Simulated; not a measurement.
# C2H6BFO: a spread of methods and bases, part 2 of 2

Gaussian basis; the settings change from run to run. Earlier steps stand in the parts before.

## Step 7: SVWN5/def2-SVPD

in.yaml

```yaml
crystal:
  periodic: [false, false, false]
  atoms:
    - {symbol: B, position_ang: [0.634307, 1.594136, -0.967343]}
    - {symbol: C, position_ang: [-0.335626, 0.488490, -0.381706]}
    - {symbol: F, position_ang: [-1.151286, -0.080793, -1.358951]}
    - {symbol: O, position_ang: [0.539776, -0.448769, 0.121624]}
    - {symbol: C, position_ang: [-0.048086, -1.416481, 0.972534]}
    - {symbol: H, position_ang: [0.996486, 1.517102, -2.099933]}
    - {symbol: H, position_ang: [1.020389, 2.464833, -0.248570]}
    - {symbol: H, position_ang: [-1.032111, 0.834541, 0.397424]}
    - {symbol: H, position_ang: [-0.542467, -0.933665, 1.823309]}
    - {symbol: H, position_ang: [0.757816, -2.052156, 1.336071]}
    - {symbol: H, position_ang: [-0.773797, -2.024138, 0.426041]}
basis:
  gaussian: {orbitals: def2-SVPD}
hamiltonian: {xc: {name: SVWN5}}
output: {forces: true}
```

Launch:

```
> dft run in.yaml --threads 4 --pin off --events-out ev --progress --plain --max-ram 10444MiB
```

What it wrote, shortened:

```text
Functional definition: SVWN5
  name "SVWN5"
  cite "Dirac, Proc. Camb. Phil. Soc. 26, 376 (1930) doi:10.1017/S0305004100016108"
  cite "Slater, Phys. Rev. 81, 385 (1951) doi:10.1103/PhysRev.81.385"
  cite "Vosko, Wilk & Nusair, Can. J. Phys. 58, 1200 (1980) doi:10.1139/p80-159"
[...]
1251 factors; their error is unknown
[...]
mean field -7545.50187882 eV, -277.2920795216 hartree, gradient 5.5e-5 eV, S^2 0.000000; 0 other end points of the search recorded, 0 dependent functions left out
[...]
reference -7545.50192049 eV, -277.2920810531 hartree; 20, 20 occupied and 134, 134 virtual orbitals, 1251 factors
Total energy: -7545.50192049 eV, -277.2920810531 hartree
Atom 0 at     0.634307     1.594136    -0.967343 Å, force    -0.356770    -0.455648     0.302613 eV/Å
Atom 1 at    -0.335626     0.488490    -0.381706 Å, force     0.687483    -0.210559    -0.420617 eV/Å
Atom 2 at    -1.151286    -0.080793    -1.358951 Å, force    -0.007681    -0.029006     0.019605 eV/Å
Atom 3 at     0.539776    -0.448769     0.121624 Å, force    -0.331701     0.080389    -0.043140 eV/Å
Atom 4 at    -0.048086    -1.416481     0.972534 Å, force     0.360127     0.538502    -0.420205 eV/Å
Atom 5 at     0.996486     1.517102    -2.099933 Å, force     0.138460    -0.061127    -0.484000 eV/Å
Atom 6 at     1.020389     2.464833    -0.248570 Å, force     0.138870     0.354844     0.296967 eV/Å
Atom 7 at    -1.032111     0.834541     0.397424 Å, force    -0.402630     0.158719     0.443410 eV/Å
Atom 8 at    -0.542467    -0.933665     1.823309 Å, force    -0.253207     0.277977     0.435793 eV/Å
Atom 9 at     0.757816    -2.052156     1.336071 Å, force     0.416834    -0.347647     0.203615 eV/Å
Atom 10 at    -0.773797    -2.024138     0.426041 Å, force    -0.389785    -0.306445    -0.334043 eV/Å
Dipole moment:    -0.037487    -0.000791     0.399802 e Å
```

Wall time 0.8 s (4 threads of INTEL XEON PLATINUM 8581C at 2.10GHz, shared host).

Largest force 0.833 eV/Å, dipole 1.93 D.

## Step 8: r2SCANh/def2-mTZVPP

Options: charge +1, multiplicity 2, restricted open-shell orbitals, D4 dispersion, high accuracy, the search for lower states set to light.

in.yaml, as its differences from that of step 7:

```diff
@@ -15,4 +15,8 @@
 basis:
-  gaussian: {orbitals: def2-SVPD}
-hamiltonian: {xc: {name: SVWN5}}
+  gaussian: {orbitals: def2-mTZVPP}
+total_charge: 1
+magnetization: {spin_polarized: false, initial_magnetization: 1}
+hamiltonian: {xc: {name: r2SCANh}, dispersion: d4}
+accuracy: high
+scf: {lower_state_search: light}
 output: {forces: true}
```

The command is unchanged.

What it wrote, shortened:

```text
Functional definition: r2SCANh
  name "r2SCANh"
  cite "Bursch, Neugebauer, Ehlert & Grimme, J. Chem. Phys. 156, 134105 (2022) doi:10.1063/5.0086040"
  cite "Furness, Kaplan, Ning, Perdew & Sun, J. Phys. Chem. Lett. 11, 8208 (2020) doi:10.1021/acs.jpclett.0c02405"
  cite "Furness, Kaplan, Ning, Perdew & Sun, J. Phys. Chem. Lett. 11, 9248 (2020) doi:10.1021/acs.jpclett.0c03077"
  parent r2scan
[...]
2991 factors; integrals over basis functions are off by at most 5.7e-9 eV
[...]
mean field -7598.31360114 eV, -279.2328745199 hartree, gradient 3.2e-8 eV, S^2 0.750000; 16 other end points of the search recorded, 0 dependent functions left out
[...]
reference -7598.31360349 eV, -279.2328746062 hartree; 20, 19 occupied and 115, 116 virtual orbitals, 2991 factors
Total energy: -7598.35068665 eV, -279.2342373873 hartree
[...]
Atom 1 at    -0.335626     0.488490    -0.381706 Å, force    -1.122848    -0.612522    -1.783321 eV/Å
Atom 2 at    -1.151286    -0.080793    -1.358951 Å, force     0.639154     0.278083     1.219519 eV/Å
Atom 3 at     0.539776    -0.448769     0.121624 Å, force    -0.406840     0.583221     1.680175 eV/Å
Atom 4 at    -0.048086    -1.416481     0.972534 Å, force     0.660173    -1.809328    -0.264911 eV/Å
Atom 5 at     0.996486     1.517102    -2.099933 Å, force    -0.173825    -0.160149     0.238911 eV/Å
Atom 6 at     1.020389     2.464833    -0.248570 Å, force    -0.131920    -0.256222     0.321377 eV/Å
Atom 7 at    -1.032111     0.834541     0.397424 Å, force     0.119996     0.330344     0.283500 eV/Å
Atom 8 at    -0.542467    -0.933665     1.823309 Å, force    -0.116075     0.419229    -0.167873 eV/Å
Atom 9 at     0.757816    -2.052156     1.336071 Å, force     0.009032     0.066409    -0.169638 eV/Å
Atom 10 at    -0.773797    -2.024138     0.426041 Å, force    -0.296518    -0.050234     0.006803 eV/Å
Dipole moment:     0.040037     0.021866     0.633529 e Å
```

Run time: 26 s. Hardware: 4 threads of INTEL XEON PLATINUM 8581C at 2.10GHz, shared host; peak memory 0.9 GiB.

Largest force 2.195 eV/Å.

## Step 9: HSE06/aug-cc-pVTZ

This run has multiplicity 3, restricted open-shell orbitals, atoms shaken by 0.15 Å, D4 dispersion.

in.yaml

```yaml
crystal:
  periodic: [false, false, false]
  atoms:
    - {symbol: B, position_ang: [0.617230, 1.497607, -1.025461]}
    - {symbol: C, position_ang: [-0.337471, 0.641214, -0.411617]}
    - {symbol: F, position_ang: [-1.167851, 0.155023, -1.160786]}
    - {symbol: O, position_ang: [0.687592, -0.177541, 0.115630]}
    - {symbol: C, position_ang: [0.099098, -1.454211, 1.124624]}
    - {symbol: H, position_ang: [0.841666, 1.510505, -2.082273]}
    - {symbol: H, position_ang: [0.860428, 2.353940, 0.015100]}
    - {symbol: H, position_ang: [-0.749535, 0.637664, 0.473299]}
    - {symbol: H, position_ang: [-0.378536, -1.027000, 1.527102]}
    - {symbol: H, position_ang: [0.515804, -2.093146, 1.331570]}
    - {symbol: H, position_ang: [-1.022843, -1.965201, 0.512115]}
basis:
  gaussian: {orbitals: aug-cc-pVTZ}
magnetization: {spin_polarized: false, initial_magnetization: 2}
hamiltonian: {xc: {name: HSE06}, dispersion: d4}
output: {forces: true}
```

Same command.

What it wrote, shortened:

```text
Functional definition: HSE06
  name "HSE06"
  cite "Heyd, Scuseria & Ernzerhof, J. Chem. Phys. 118, 8207 (2003) doi:10.1063/1.1564060"
  cite "Krukau, Vydrov, Izmaylov & Scuseria, J. Chem. Phys. 125, 224106 (2006) doi:10.1063/1.2404663"
  cite "Heyd & Scuseria, J. Chem. Phys. 120, 7274 (2004) doi:10.1063/1.1668634"
  cite "Ernzerhof & Perdew, J. Chem. Phys. 109, 3313 (1998) doi:10.1063/1.476928"
  cite "Perdew, Burke & Ernzerhof, Phys. Rev. Lett. 77, 3865 (1996) doi:10.1103/PhysRevLett.77.3865"
  parent pbe
[...]
  # The whole range is PBE's own exchange, as in plane waves. The composition of these papers is wPBEh.
[...]
1443 factors; their error is unknown
154 factors; integrals over basis functions are off by at most 1.4e-6 eV
[...]
Atom 1 at    -0.337471     0.641214    -0.411617 Å, force     3.053593    -0.203480     0.700495 eV/Å
Atom 2 at    -1.167851     0.155023    -1.160786 Å, force    -5.316846    -4.488336    -4.982219 eV/Å
Atom 3 at     0.687592    -0.177541     0.115630 Å, force     1.798342    -1.508689    -0.370912 eV/Å
Atom 4 at     0.099098    -1.454211     1.124624 Å, force     0.365639    -0.615221   -26.035260 eV/Å
Atom 5 at     0.841666     1.510505    -2.082273 Å, force     1.038484     0.151314    -3.210541 eV/Å
Atom 6 at     0.860428     2.353940     0.015100 Å, force     0.345144    -1.050860    -2.143394 eV/Å
Atom 7 at    -0.749535     0.637664     0.473299 Å, force    -2.928233     2.395704     5.756381 eV/Å
Atom 8 at    -0.378536    -1.027000     1.527102 Å, force   -18.803877    18.815894    18.427327 eV/Å
Atom 9 at     0.515804    -2.093146     1.331570 Å, force    14.494243   -19.985641     6.796851 eV/Å
Atom 10 at    -1.022843    -1.965201     0.512115 Å, force     3.495452     0.995196     1.033763 eV/Å
Dipole moment:    -0.272652    -0.332658     0.330059 e Å
```

Wall time 35 s (4 threads of INTEL XEON PLATINUM 8581C at 2.10GHz, shared host); peak memory 2.3 GiB.

Largest force 32.360 eV/Å, dipole 2.60 D.

## Step 10: B3LYP/ANO-RCC-VTZP

Set apart from the defaults: charge +1, multiplicity 2, D3(BJ) dispersion.

in.yaml

```yaml
crystal:
  periodic: [false, false, false]
  atoms:
    - {symbol: B, position_ang: [0.634307, 1.594136, -0.967343]}
    - {symbol: C, position_ang: [-0.335626, 0.488490, -0.381706]}
    - {symbol: F, position_ang: [-1.151286, -0.080793, -1.358951]}
    - {symbol: O, position_ang: [0.539776, -0.448769, 0.121624]}
    - {symbol: C, position_ang: [-0.048086, -1.416481, 0.972534]}
    - {symbol: H, position_ang: [0.996486, 1.517102, -2.099933]}
    - {symbol: H, position_ang: [1.020389, 2.464833, -0.248570]}
    - {symbol: H, position_ang: [-1.032111, 0.834541, 0.397424]}
    - {symbol: H, position_ang: [-0.542467, -0.933665, 1.823309]}
    - {symbol: H, position_ang: [0.757816, -2.052156, 1.336071]}
    - {symbol: H, position_ang: [-0.773797, -2.024138, 0.426041]}
basis:
  gaussian: {orbitals: ANO-RCC-VTZP}
total_charge: 1
magnetization: {spin_polarized: true, initial_magnetization: 1}
hamiltonian: {xc: {name: B3LYP}, dispersion: d3bj}
output: {forces: true}
```

Same command.

What it wrote, shortened:

```text
Functional definition: B3LYP
  name "B3LYP"
  cite "Stephens, Devlin, Chabalowski & Frisch, J. Phys. Chem. 98, 11623 (1994) doi:10.1021/j100096a001"
  cite "Becke, Phys. Rev. A 38, 3098 (1988) doi:10.1103/PhysRevA.38.3098"
  cite "Lee, Yang & Parr, Phys. Rev. B 37, 785 (1988) doi:10.1103/PhysRevB.37.785"
  cite "Vosko, Wilk & Nusair, Can. J. Phys. 58, 1200 (1980) doi:10.1139/p80-159"
[...]
1477 factors; their error is unknown
[...]
mean field -7608.44918856 eV, -279.6053504876 hartree, gradient 1.6e-5 eV, S^2 0.754714; 8 other end points of the search recorded, 0 dependent functions left out
[...]
reference -7608.44947500 eV, -279.6053610141 hartree; 20, 19 occupied and 214, 215 virtual orbitals, 1477 factors
Total energy: -7608.73273331 eV, -279.6157705649 hartree
Relativity: scalar
Atom 0 at     0.634307     1.594136    -0.967343 Å, force     0.786150     1.227272    -1.314418 eV/Å
Atom 1 at    -0.335626     0.488490    -0.381706 Å, force    -1.130119    -0.195533    -1.807905 eV/Å
Atom 2 at    -1.151286    -0.080793    -1.358951 Å, force     0.546460     0.183025     1.104345 eV/Å
Atom 3 at     0.539776    -0.448769     0.121624 Å, force    -0.381683     0.355385     1.724810 eV/Å
Atom 4 at    -0.048086    -1.416481     0.972534 Å, force     0.748714    -1.886203    -0.167320 eV/Å
Atom 5 at     0.996486     1.517102    -2.099933 Å, force    -0.176546    -0.127488     0.305217 eV/Å
Atom 6 at     1.020389     2.464833    -0.248570 Å, force    -0.133872    -0.292579     0.241401 eV/Å
Atom 7 at    -1.032111     0.834541     0.397424 Å, force     0.176512     0.271125     0.243936 eV/Å
Atom 8 at    -0.542467    -0.933665     1.823309 Å, force    -0.116540     0.396710    -0.186910 eV/Å
Atom 9 at     0.757816    -2.052156     1.336071 Å, force    -0.041437     0.085299    -0.165514 eV/Å
Atom 10 at    -0.773797    -2.024138     0.426041 Å, force    -0.277639    -0.017012     0.022359 eV/Å
Dipole moment:     0.051813    -0.010428     0.663319 e Å
```

Wall time 25 s (4 threads of INTEL XEON PLATINUM 8581C at 2.10GHz, shared host); peak memory 1.3 GiB.

Largest force 2.141 eV/Å, ⟨S²⟩ 0.755.

## Step 11: The runs in one table

| level | charge | multiplicity | geometry | functions | energy (eV) | time |
| --- | --- | --- | --- | --- | --- | --- |
| rPW86-PBE/def2-TZVPP | 0 | 1 | relaxed | 239 | -7628.903 | 14 s |
| PBE-QIDH/pcseg-2 | 0 | 1 | relaxed | 234 | -7603.903 | 7.5 s |
| RPBE/def2-TZVPD | 0 | 1 | relaxed | 245 | -7613.518 | 2.7 s |
| wB97X/cc-pVTZ | 0 | 1 | relaxed | 234 | -7611.701 | 3.2 s |
| PBE0-DH/def2-mTZVP | 0 | 1 | relaxed | 118 | -7604.234 | 2.8 s |
| SVWN5/def2-SVPD | 0 | 1 | relaxed | 154 | -7545.502 | 0.8 s |
| r2SCANh/def2-mTZVPP | 1 | 2 | relaxed | 135 | -7598.351 | 26 s |
| HSE06/aug-cc-pVTZ | 0 | 3 | shaken | 368 | -7589.267 | 35 s |
| B3LYP/ANO-RCC-VTZP | 1 | 2 | relaxed | 234 | -7608.733 | 25 s |

## Step 12: What came out

What follows sums up all 2 parts.

```
                                         quantity                    value
                                             runs                        9
                                         quickest   SVWN5/def2-SVPD, 0.8 s
                                          slowest  HSE06/aug-cc-pVTZ, 35 s
spread of total energies, same state and geometry                  83.4 eV
                  dipole, same state and geometry           1.78 to 1.94 D
```

What this shows: HSE06/aug-cc-pVTZ took 43 times as long as SVWN5/def2-SVPD. The jobs differ in tasks and options as well as level. The totals spread over 83 eV; they can't be compared across methods or bases. At the PBE0-D4/def2-TZVP geometry and in the same state, the sound runs without point charges leave forces up to 1.20 eV/Å (rPW86-PBE/def2-TZVPP). At that geometry and state the dipole changes by 9 % between the lowest and highest value.

Hardware used for the timed runs behind this: 4 threads of Intel Xeon Platinum 8581C. The machines were shared, and the program was a development build.
